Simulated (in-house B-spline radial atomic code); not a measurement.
**Sb⁺: ionisation energy by several methods**

Aim: the ionisation energy of Sb⁺ by several methods, each as the difference of two self-consistent energies (Sb⁺ and the next ion, [Kr] 4d10 5s2 5p1).

Program: in-house B-spline radial atomic code version 1. Level of theory: scalar-relativistic (X2C), several functionals, spin-polarised; spherical all-electron atom at the radial basis limit. These are calculated values, not measurements, unless marked.

## Step 1: The system

```
element       : antimony (Z = 51)
charge        : +1
electrons     : 50
configuration : [Kr] 4d10 5s2 5p2
nucleus       : Fermi, rms radius 4.680 fm
```

Outer shells as boxes (Hund's rule):

[Kr] 4d10 5s2 5p2
```
[Kr] core
4d [↑↓][↑↓][↑↓][↑↓][↑↓]
5s [↑↓]
5p [↑ ][↑ ][  ]
```

Where spins are not typed, each open shell is filled with up spins first.

## Step 2: SCAN, a meta-GGA

Settings, as recorded:

```ini
Z = 51
electrons = 50.0
configuration = [Kr] 4d10 5s2 5p2
hamiltonian = x2c
method = scan,scan
spin_polarised = True
nucleus = fermi
rms_radius = 4.6802
mass_number = 121
atomic_mass = 120.903811353
speed_of_light = 137.035999084
```

## Step 3: PBE, a GGA

The settings differ from step 2 so:

```diff
@@ -4,3 +4,3 @@
 hamiltonian = x2c
-method = scan,scan
+method = pbe,pbe
 spin_polarised = True
```

## Step 4: RPBE, a GGA

The settings differ from step 3 so:

```diff
@@ -4,3 +4,3 @@
 hamiltonian = x2c
-method = pbe,pbe
+method = rpbe,pbe
 spin_polarised = True
```

## Step 5: LDA (VWN5)

The settings differ from step 4 so:

```diff
@@ -4,3 +4,3 @@
 hamiltonian = x2c
-method = rpbe,pbe
+method = lda,vwn
 spin_polarised = True
```

## Step 6: PBEsol, a GGA

The settings differ from step 5 so:

```diff
@@ -4,3 +4,3 @@
 hamiltonian = x2c
-method = lda,vwn
+method = pbesol
 spin_polarised = True
```

## Step 7: revTPSS, a meta-GGA

The settings differ from step 6 so:

```diff
@@ -4,3 +4,3 @@
 hamiltonian = x2c
-method = pbesol
+method = revtpss,revtpss
 spin_polarised = True
```

Before running: The tabulated ionisation energy is 16.626 ± 0.025 eV (measured; NIST Atomic Spectra Database). What does each method give, and which comes nearest?

The runs gave:

| method | rung | total energy (hartree) | ΔSCF (eV) | −ε highest (eV) | ΔSCF less tabulated (eV) |
| --- | --- | --- | --- | --- | --- |
| LDA (VWN5) | LDA | -6474.3276 | 16.700 | 12.745 (5p up) | +0.074 |
| PBE | GGA | -6480.0633 | 16.523 | 12.626 (5p up) | -0.103 |
| RPBE | GGA | -6480.4266 | 16.472 | 12.595 (5p up) | -0.154 |
| PBEsol | GGA | -6477.1377 | 16.572 | 12.659 (5p up) | -0.054 |
| SCAN | meta-GGA | -6480.9305 | 16.760 | 12.927 (5p up) | +0.134 |
| revTPSS | meta-GGA | -6479.1749 | 16.558 | 12.710 (5p up) | -0.068 |

What this shows: Tables give 16.626 ± 0.025 eV (measured; NIST Atomic Spectra Database) for the ionisation energy. PBEsol misses by -0.054 eV, the least, and RPBE by -0.154 eV (0.93 %), the most. Mean absolute error by rung (exchange-only levels left out): LDA 0.07 eV, GGA 0.10 eV, meta-GGA 0.10 eV. Relativistic terms that these runs lack can be as large as the gaps between close methods, so the nearest may be so by luck. PBE is off by -0.103 eV. Spin-orbit coupling is left out. Open shells are averaged (over orientations, and over spins where the run is restricted), while tables refer to the lowest levels. For the semilocal functionals minus the highest level recovers only 76 to 77 % of their own ΔSCF value, a mark of self-interaction.

Members of this set that are not shown: 12 used exact exchange with fractional occupations of an open shell, which is unsound here.

**Sources of the measured values.**

NIST Atomic Spectra Database reports: ionisation energy of Sb⁺ 16.626 ± 0.025 eV.

Timing: 6 timed runs behind this needed 0.37 to 0.63 s of wall time each (median 0.43 s), on one thread (processor not recorded).
